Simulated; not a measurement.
**AlGaH (doublet): the correlation ladder at distance Al1–Ga2 = 4.874 Å, 6-31G**

How much of the correlation energy of AlGaH (doublet) does each wave-function method recover here?

Method: 6-31G, core rule «outside noble gas», up to 19 orbitals frozen; program: unnamed code, Gaussian basis.

To be run: UHF; CCSD(T) on ROHF; CCSD(T) on UHF; BCCD(T) on ROHF; CISD; CCSDT(Q) on ROHF; CCSDT(Q) on UHF; CASSCF and MRCISD+Q, 3 electrons in 3 orbitals; CASSCF and NEVPT2, 3 electrons in 3 orbitals; CASSCF and MRCISD+Q, 7 electrons in 9 orbitals; CASSCF and NEVPT2, 7 electrons in 9 orbitals; Full CI; Full CI in the symmetry of the determinant.

15 further runs of the same task are left out: 14 that didn't finish, 1 set aside as unsound or not needed.

## (1) The geometry

The geometry derives from a PBE0/def2-TZVP stationary point (not a proven minimum). One bond is set to the value named and the two fragments are kept rigid. No spin-orbit coupling is included. The filled d shell of Ga may be among the frozen orbitals whatever the setting's name suggests; the logs give the count.

3 atoms, charge 0, spin multiplicity 2.

Atoms are counted from 1 here; the program's logs count them from 0.

Bond lengths: Al1–H3 1.622 Å.

In the tables R marks a restricted open-shell determinant and U an unrestricted one; 'pair' is the active space of 3 electrons in 3 orbitals; 'valence' is the active space of 7 electrons in 9 orbitals; energies count from the table's Hartree-Fock row.

## (2) UHF

File in.yaml:

```yaml
crystal:
  periodic: [false, false, false]
  atoms:
    - {symbol: Al, position_ang: [0.000000, 0.000000, 1.084067]}
    - {symbol: Ga, position_ang: [0.000000, 0.000000, -3.789933]}
    - {symbol: H, position_ang: [0.000000, 0.000000, 2.705867]}
basis:
  gaussian: {orbitals: 6-31G}
magnetization: {spin_polarized: true, initial_magnetization: 1}
hamiltonian: {xc: hf}
output: {orbitals: {seedname: orbitals}}
```

Command:

```console
> dft run in.yaml --threads 1 --pin off --events-out ev --progress --plain --max-ram 2393MiB
```

The program printed:

```text
Functional definition: HF
  name "HF"
  cite "Fock, Z. Phys. 61, 126 (1930) doi:10.1007/BF01340294"
  parent pbe
  exchange = exact_x
  correlation = 0
422 factors; integrals over basis functions are off by at most 3.8e-4 eV
mean field evaluation 1: about -58919.0164 eV, gradient 6.0e0 eV
mean field evaluation 2: about -58919.0237 eV, gradient 6.0e0 eV
mean field evaluation 4: about -58921.0732 eV, gradient 2.3e0 eV
mean field evaluation 8: about -58921.4505 eV, gradient 1.2e-1 eV
mean field evaluation 16: about -58921.4371 eV, gradient 2.4e-1 eV
mean field evaluation 32: about -58921.4510 eV, gradient 1.0e-1 eV
mean field evaluation 64: about -58918.2164 eV, gradient 5.6e0 eV
mean field evaluation 96: about -58913.1702 eV, gradient 8.0e0 eV
mean field evaluation 128: about -58921.4281 eV, gradient 5.8e-1 eV
mean field evaluation 160: about -58921.2984 eV, gradient 9.1e-2 eV
mean field evaluation 192: about -58919.0176 eV, gradient 6.0e0 eV
mean field evaluation 224: about -58919.3913 eV, gradient 5.3e0 eV
mean field evaluation 256: about -58920.8955 eV, gradient 2.8e0 eV
mean field evaluation 288: about -58916.7942 eV, gradient 7.9e0 eV
mean field evaluation 320: about -58921.4437 eV, gradient 7.1e-2 eV
mean field -58921.45121841 eV, -2165.3233938823 hartree, gradient 4.1e-6 eV, S^2 0.752608; 7 other end points of the search recorded, 0 dependent functions left out
reference -58921.45121841 eV, -2165.3233938823 hartree; 23, 22 occupied and 21, 22 virtual orbitals, 422 factors
Total energy: -58921.45121841 eV, -2165.3233938823 hartree
```

It took 2.8 s on 1 thread of Arm Neoverse V2, shared host.

From the report: ⟨S²⟩ of the determinant 0.753 (pure doublet: 0.75).

## (3) CCSD(T) on ROHF

in.yaml: that of step 2 with these lines changed.

```diff
@@ -8,4 +8,4 @@
   gaussian: {orbitals: 6-31G}
-magnetization: {spin_polarized: true, initial_magnetization: 1}
-hamiltonian: {xc: hf}
-output: {orbitals: {seedname: orbitals}}
+magnetization: {spin_polarized: false, initial_magnetization: 1}
+correlation: {method: ccsd_t, electrons: outside_noble_gas}
+output: {forces: true}
```

The command is unchanged.

The program printed (excerpt; [...] marks lines left out):

```text
Functional definition: HF
  name "HF"
  cite "Fock, Z. Phys. 61, 126 (1930) doi:10.1007/BF01340294"
  parent pbe
[...]
422 factors; integrals over basis functions are off by at most 3.8e-4 eV
[...]
mean field -58921.44444219 eV, -2165.3231448609 hartree, gradient 7.1e-7 eV, S^2 0.750000; 12 other end points of the search recorded, 0 dependent functions left out
[...]
determinant -58921.44444219 eV, -2165.3231448609 hartree, with singles and doubles -58923.49322512 eV, -2165.3984362450 hartree
determinant -58921.28975843 eV, -2165.3174603378 hartree, with singles and doubles -58923.36600206 eV, -2165.3937608836 hartree
determinant -58919.18982988 eV, -2165.2402893870 hartree, with singles and doubles -58921.74948736 eV, -2165.3343550643 hartree
determinant -58921.44444219 eV, -2165.3231448609 hartree, with singles and doubles -58923.49368722 eV, -2165.3984532269 hartree
determinant -58921.28975843 eV, -2165.3174603378 hartree, with singles and doubles -58923.36685275 eV, -2165.3937921461 hartree
[...]
19 core orbitals not correlated: weight in the atoms' cores, before any rotation towards them, 1.000 or more for the frozen orbitals, at most 0.000 for the correlated occupied ones
reference -58921.44444219 eV, -2165.3231448609 hartree; 4, 3 occupied and 21, 22 virtual orbitals, 422 factors
second order -1.29370777 eV of doubles, -0.00474926 eV of singles
cycle   1  -2.04924404 eV  change    9.9e-7 eV  update   3.5e-6
[...]
cycle   9  -2.04924322 eV  change   -2.6e-8 eV  update   4.3e-8
perturbative correction -0.01187055 eV, -0.0004362347 hartree
[...]
Total energy: -58923.50555596 eV, -2165.3988893949 hartree
Atom 0 at     0.000000     0.000000     1.084067 Å, force    -0.000000    -0.000000    -1.075823 eV/Å
Atom 1 at     0.000000     0.000000    -3.789933 Å, force    -0.000000    -0.000000     0.067655 eV/Å
Atom 2 at     0.000000     0.000000     2.705867 Å, force     0.000000     0.000000     1.008169 eV/Å
Dipole moment:    -0.000000     0.000000     0.107351 e Å
```

It took 6 s on 1 thread of Arm Neoverse V2, shared host.

From the report: correlation -2.0611 eV; T1 0.013; largest double amplitude 0.09.

## (4) CCSD(T) on UHF

in.yaml: that of step 3 with these lines changed.

```diff
@@ -8,3 +8,3 @@
   gaussian: {orbitals: 6-31G}
-magnetization: {spin_polarized: false, initial_magnetization: 1}
+magnetization: {spin_polarized: true, initial_magnetization: 1}
 correlation: {method: ccsd_t, electrons: outside_noble_gas}
```

The command is unchanged.

The program printed (excerpt; [...] marks lines left out):

```text
Functional definition: HF
  name "HF"
  cite "Fock, Z. Phys. 61, 126 (1930) doi:10.1007/BF01340294"
  parent pbe
[...]
422 factors; integrals over basis functions are off by at most 3.8e-4 eV
[...]
mean field -58921.45121841 eV, -2165.3233938823 hartree, gradient 9.1e-9 eV, S^2 0.752603; 39 other end points of the search recorded, 0 dependent functions left out
determinant -58921.45121841 eV, -2165.3233938823 hartree, with singles and doubles -58923.49432028 eV, -2165.3984764913 hartree
determinant -58921.29875181 eV, -2165.3177908384 hartree, with singles and doubles -58923.36735767 eV, -2165.3938107016 hartree
determinant -58920.36376169 eV, -2165.2834305850 hartree, with singles and doubles -58922.00847116 eV, -2165.3438725433 hartree
determinant -58920.28195756 eV, -2165.2804243389 hartree, with singles and doubles -58921.86050002 eV, -2165.3384347042 hartree
[...]
19 core orbitals not correlated: weight in the atoms' cores, before any rotation towards them, 1.000 or more for the frozen orbitals, at most 0.000 for the correlated occupied ones
reference -58921.45121674 eV, -2165.3233938211 hartree; 4, 3 occupied and 21, 22 virtual orbitals, 422 factors
second order -1.29191986 eV of doubles, -0.00000000 eV of singles
cycle   1  -2.04278733 eV  change    6.0e-7 eV  update   2.0e-6
[...]
cycle   4  -2.04278700 eV  change    3.3e-8 eV  update   5.2e-7
perturbative correction -0.01185228 eV, -0.0004355634 hartree
[...]
Total energy: -58923.50585602 eV, -2165.3989004221 hartree
Atom 0 at     0.000000     0.000000     1.084067 Å, force    -0.000000    -0.000000    -1.075818 eV/Å
Atom 1 at     0.000000     0.000000    -3.789933 Å, force     0.000000     0.000000     0.067633 eV/Å
Atom 2 at     0.000000     0.000000     2.705867 Å, force     0.000000     0.000000     1.008185 eV/Å
Dipole moment:     0.000000     0.000000     0.107356 e Å
```

Wall time 14 s (1 thread of Arm Neoverse V2, shared host).

From the report: ⟨S²⟩ of the determinant 0.751 (pure doublet: 0.75); correlation -2.0546 eV; T1 0.013; largest double amplitude 0.09.

## (5) BCCD(T) on ROHF

in.yaml: that of step 4 with these lines changed.

```diff
@@ -8,4 +8,3 @@
   gaussian: {orbitals: 6-31G}
-magnetization: {spin_polarized: true, initial_magnetization: 1}
-correlation: {method: ccsd_t, electrons: outside_noble_gas}
-output: {forces: true}
+magnetization: {spin_polarized: false, initial_magnetization: 1}
+correlation: {method: bccd_t, electrons: outside_noble_gas}
```

Launched as before.

The program printed (excerpt; [...] marks lines left out):

```text
Functional definition: HF
  name "HF"
  cite "Fock, Z. Phys. 61, 126 (1930) doi:10.1007/BF01340294"
  parent pbe
[...]
422 factors; integrals over basis functions are off by at most 3.8e-4 eV
[...]
mean field -58921.44444219 eV, -2165.3231448609 hartree, gradient 7.1e-7 eV, S^2 0.750000; 12 other end points of the search recorded, 0 dependent functions left out
[...]
determinant -58921.44444219 eV, -2165.3231448609 hartree, with singles and doubles -58923.49322512 eV, -2165.3984362450 hartree
determinant -58921.28975843 eV, -2165.3174603378 hartree, with singles and doubles -58923.36600206 eV, -2165.3937608836 hartree
determinant -58919.18982988 eV, -2165.2402893870 hartree, with singles and doubles -58921.74948736 eV, -2165.3343550643 hartree
determinant -58921.44444219 eV, -2165.3231448609 hartree, with singles and doubles -58923.49368722 eV, -2165.3984532269 hartree
determinant -58921.28975843 eV, -2165.3174603378 hartree, with singles and doubles -58923.36685275 eV, -2165.3937921461 hartree
[...]
19 core orbitals not correlated: weight in the atoms' cores, before any rotation towards them, 1.000 or more for the frozen orbitals, at most 0.000 for the correlated occupied ones
reference -58921.44444219 eV, -2165.3231448609 hartree; 4, 3 occupied and 21, 22 virtual orbitals, 422 factors
second order -1.29370777 eV of doubles, -0.00474926 eV of singles
cycle   1  -2.05022986 eV  change   -9.8e-4 eV  update   1.4e-3
[...]
cycle   7  -2.04982568 eV  change    3.5e-7 eV  update   5.4e-6
perturbative correction -0.01135824 eV, -0.0004174078 hartree
Total energy: -58923.50562611 eV, -2165.3988919730 hartree
```

Run time: 4.8 s. Hardware: 1 thread of Arm Neoverse V2, shared host.

From the report: correlation -2.0612 eV; largest double amplitude 0.09.

## (6) CISD

in.yaml: that of step 5 with these lines changed.

```diff
@@ -9,2 +9,2 @@
 magnetization: {spin_polarized: false, initial_magnetization: 1}
-correlation: {method: bccd_t, electrons: outside_noble_gas}
+correlation: {active_space: {ras: {orbitals: [3, 1, 21], electrons: 7, max_holes: 2, max_particles: 2}, fixed_orbitals: true}}
```

Same command.

The program printed (excerpt; [...] marks lines left out):

```text
Functional definition: HF
  name "HF"
  cite "Fock, Z. Phys. 61, 126 (1930) doi:10.1007/BF01340294"
  parent pbe
[...]
422 factors; integrals over basis functions are off by at most 3.8e-4 eV
[...]
mean field -58921.44444219 eV, -2165.3231448609 hartree, gradient 7.1e-7 eV, S^2 0.750000; 11 other end points of the search recorded, 0 dependent functions left out
reference -58921.44444219 eV, -2165.3231448609 hartree; 23, 22 occupied and 21, 22 virtual orbitals, 422 factors
state -58923.37223774 eV, -2165.3939900409 hartree
Total energy: -58923.37223774 eV, -2165.3939900409 hartree
```

Wall time 1.9 s (1 thread of Arm Neoverse V2, shared host).

From the report: 3,614 determinants.

## (7) CCSDT(Q) on ROHF

in.yaml: that of step 6 with these lines changed.

```diff
@@ -9,2 +9,2 @@
 magnetization: {spin_polarized: false, initial_magnetization: 1}
-correlation: {active_space: {ras: {orbitals: [3, 1, 21], electrons: 7, max_holes: 2, max_particles: 2}, fixed_orbitals: true}}
+correlation: {method: ccsdt_q, electrons: outside_noble_gas}
```

The command is unchanged.

The program printed (excerpt; [...] marks lines left out):

```text
Functional definition: HF
  name "HF"
  cite "Fock, Z. Phys. 61, 126 (1930) doi:10.1007/BF01340294"
  parent pbe
[...]
708 factors; integrals over basis functions are off by at most 1.5e-7 eV
[...]
mean field -58921.44450854 eV, -2165.3231472991 hartree, gradient 3.1e-7 eV, S^2 0.750000; 11 other end points of the search recorded, 0 dependent functions left out
[...]
determinant -58921.44450854 eV, -2165.3231472991 hartree, with singles and doubles -58923.49334859 eV, -2165.3984407822 hartree
determinant -58921.28983187 eV, -2165.3174630366 hartree, with singles and doubles -58923.36612080 eV, -2165.3937652473 hartree
determinant -58919.18985589 eV, -2165.2402903427 hartree, with singles and doubles -58921.74952097 eV, -2165.3343562992 hartree
determinant -58921.44450854 eV, -2165.3231472991 hartree, with singles and doubles -58923.49380409 eV, -2165.3984575216 hartree
determinant -58921.28983187 eV, -2165.3174630366 hartree, with singles and doubles -58923.36696536 eV, -2165.3937962843 hartree
19 core orbitals not correlated: weight in the atoms' cores, before any rotation towards them, 1.000 or more for the frozen orbitals, at most 0.000 for the correlated occupied ones
reference -58921.44450854 eV, -2165.3231472991 hartree; 4, 3 occupied and 21, 22 virtual orbitals, 708 factors
second order -1.29376710 eV of doubles, -0.00474918 eV of singles
cycle   1  -1.74402906 eV  change   -4.5e-1 eV  update   8.1e-2
[...]
cycle  23  -2.06617484 eV  change    8.4e-8 eV  update   7.8e-7
perturbative correction -0.00113404 eV, -0.0000416753 hartree
Total energy: -58923.51181741 eV, -2165.3991194992 hartree
```

Wall time 8.5 s (1 thread of Arm Neoverse V2, shared host).

From the report: correlation -2.0673 eV; T1 0.014; largest double amplitude 0.09.

## (8) CCSDT(Q) on UHF

in.yaml: that of step 7 with these lines changed.

```diff
@@ -8,3 +8,3 @@
   gaussian: {orbitals: 6-31G}
-magnetization: {spin_polarized: false, initial_magnetization: 1}
+magnetization: {spin_polarized: true, initial_magnetization: 1}
 correlation: {method: ccsdt_q, electrons: outside_noble_gas}
```

Launched as before.

The program printed (excerpt; [...] marks lines left out):

```text
Functional definition: HF
  name "HF"
  cite "Fock, Z. Phys. 61, 126 (1930) doi:10.1007/BF01340294"
  parent pbe
[...]
708 factors; integrals over basis functions are off by at most 1.5e-7 eV
[...]
mean field -58921.45128500 eV, -2165.3233963297 hartree, gradient 4.7e-9 eV, S^2 0.752618; 29 other end points of the search recorded, 0 dependent functions left out
determinant -58921.45128500 eV, -2165.3233963297 hartree, with singles and doubles -58923.49443783 eV, -2165.3984808112 hartree
determinant -58921.29882423 eV, -2165.3177934995 hartree, with singles and doubles -58923.36747184 eV, -2165.3938148970 hartree
determinant -58920.36382761 eV, -2165.2834330076 hartree, with singles and doubles -58922.00857068 eV, -2165.3438762006 hartree
determinant -58920.28201932 eV, -2165.2804266086 hartree, with singles and doubles -58921.86060828 eV, -2165.3384386829 hartree
[...]
determinant -58921.29882423 eV, -2165.3177934995 hartree, with singles and doubles -58923.36732406 eV, -2165.3938094665 hartree
determinant -58921.45128331 eV, -2165.3233962674 hartree, with singles and doubles -58923.49448952 eV, -2165.3984827108 hartree
determinant -58921.45128331 eV, -2165.3233962674 hartree, with singles and doubles -58923.49412177 eV, -2165.3984691961 hartree
19 core orbitals not correlated: weight in the atoms' cores, before any rotation towards them, 1.000 or more for the frozen orbitals, at most 0.000 for the correlated occupied ones
reference -58921.45128331 eV, -2165.3233962674 hartree; 4, 3 occupied and 21, 22 virtual orbitals, 708 factors
second order -1.29197921 eV of doubles, -0.00000000 eV of singles
cycle   1  -1.73700127 eV  change   -4.5e-1 eV  update   8.1e-2
[...]
cycle  23  -2.05970338 eV  change    6.3e-8 eV  update   8.5e-7
perturbative correction -0.00113147 eV, -0.0000415807 hartree
Total energy: -58923.51211816 eV, -2165.3991305513 hartree
```

Run time: 17 s. Hardware: 1 thread of Arm Neoverse V2, shared host.

From the report: ⟨S²⟩ of the determinant 0.751 (pure doublet: 0.75); correlation -2.0608 eV; T1 0.013; largest double amplitude 0.09.

## (9) CASSCF and MRCISD+Q, 3 electrons in 3 orbitals

in.yaml: that of step 8 with these lines changed.

```diff
@@ -8,3 +8,3 @@
   gaussian: {orbitals: 6-31G}
-magnetization: {spin_polarized: true, initial_magnetization: 1}
-correlation: {method: ccsdt_q, electrons: outside_noble_gas}
+magnetization: {spin_polarized: false, initial_magnetization: 1}
+correlation: {method: fic_mrcisd_q, electrons: outside_noble_gas, active_space: {window: {electrons: 3, orbitals: 3}}}
```

The command is unchanged.

The program printed (excerpt; [...] marks lines left out):

```text
Functional definition: HF
  name "HF"
  cite "Fock, Z. Phys. 61, 126 (1930) doi:10.1007/BF01340294"
  parent pbe
[...]
422 factors; integrals over basis functions are off by at most 3.8e-4 eV
[...]
mean field -58921.44444219 eV, -2165.3231448609 hartree, gradient 7.1e-7 eV, S^2 0.750000; 11 other end points of the search recorded, 0 dependent functions left out
reference -58921.44444219 eV, -2165.3231448609 hartree; 23, 22 occupied and 21, 22 virtual orbitals, 422 factors
state -58921.84428529 eV, -2165.3378388241 hartree
contracted CI cycle   1: correlation 0.00000000 eV, 0.0000000000 hartree, residual 6.10e0 eV
contracted CI cycle   2: correlation -1.48538706 eV, -0.0545869675 hartree, residual 1.87e0 eV
contracted CI cycle   3: correlation -1.56350883 eV, -0.0574578897 hartree, residual 6.79e-1 eV
[...]
contracted CI cycle   5: correlation -1.65158888 eV, -0.0606947720 hartree, residual 1.12e-1 eV
contracted CI cycle   6: correlation -1.65197454 eV, -0.0607089445 hartree, residual 4.25e-2 eV
contracted CI cycle   7: correlation -1.65203295 eV, -0.0607110911 hartree, residual 2.14e-2 eV
contracted CI cycle   8: correlation -1.65204728 eV, -0.0607116178 hartree, residual 8.46e-3 eV
contracted CI cycle   9: correlation -1.65205064 eV, -0.0607117413 hartree, residual 5.83e-3 eV
contracted CI cycle  10: correlation -1.65205265 eV, -0.0607118152 hartree, residual 4.90e-3 eV
contracted CI cycle  11: correlation -1.65205365 eV, -0.0607118519 hartree, residual 2.23e-3 eV
contracted CI cycle  12: correlation -1.65205381 eV, -0.0607118578 hartree, residual 9.86e-4 eV
state -58921.76157205 eV, -2165.3347991685 hartree; corrected -58923.54546101 eV, -2165.4003558786 hartree
state -58921.84428529 eV, -2165.3378388241 hartree; corrected -58923.56551206 eV, -2165.4010927410 hartree
Total energy: -58923.56551206 eV, -2165.4010927410 hartree
```

It took 7 s on 1 thread of Arm Neoverse V2, shared host.

From the report: 5 determinants; active occupations 1.98, 1.00, 0.02.

## (10) CASSCF and NEVPT2, 3 electrons in 3 orbitals

in.yaml: that of step 9 with these lines changed.

```diff
@@ -9,2 +9,2 @@
 magnetization: {spin_polarized: false, initial_magnetization: 1}
-correlation: {method: fic_mrcisd_q, electrons: outside_noble_gas, active_space: {window: {electrons: 3, orbitals: 3}}}
+correlation: {method: sc_nevpt2, electrons: outside_noble_gas, active_space: {window: {electrons: 3, orbitals: 3}}}
```

Launched as before.

The program printed (excerpt; [...] marks lines left out):

```text
Functional definition: HF
  name "HF"
  cite "Fock, Z. Phys. 61, 126 (1930) doi:10.1007/BF01340294"
  parent pbe
[...]
422 factors; integrals over basis functions are off by at most 3.8e-4 eV
[...]
mean field -58921.44444219 eV, -2165.3231448609 hartree, gradient 7.1e-7 eV, S^2 0.750000; 11 other end points of the search recorded, 0 dependent functions left out
reference -58921.44444219 eV, -2165.3231448609 hartree; 23, 22 occupied and 21, 22 virtual orbitals, 422 factors
state -58921.84428529 eV, -2165.3378388241 hartree
state -58921.84428529 eV, -2165.3378388241 hartree; corrected -58922.83729807 eV, -2165.3743313703 hartree
state -58921.76157205 eV, -2165.3347991685 hartree
state -58921.76157205 eV, -2165.3347991685 hartree; corrected -58922.81148491 eV, -2165.3733827544 hartree
state -58921.84428529 eV, -2165.3378388241 hartree; corrected -58922.83729807 eV, -2165.3743313703 hartree
Total energy: -58922.83729807 eV, -2165.3743313703 hartree
```

Wall time 6.5 s (1 thread of Arm Neoverse V2, shared host).

From the report: 5 determinants; active occupations 1.98, 1.00, 0.02.

(Continued in part 2 of 2.)
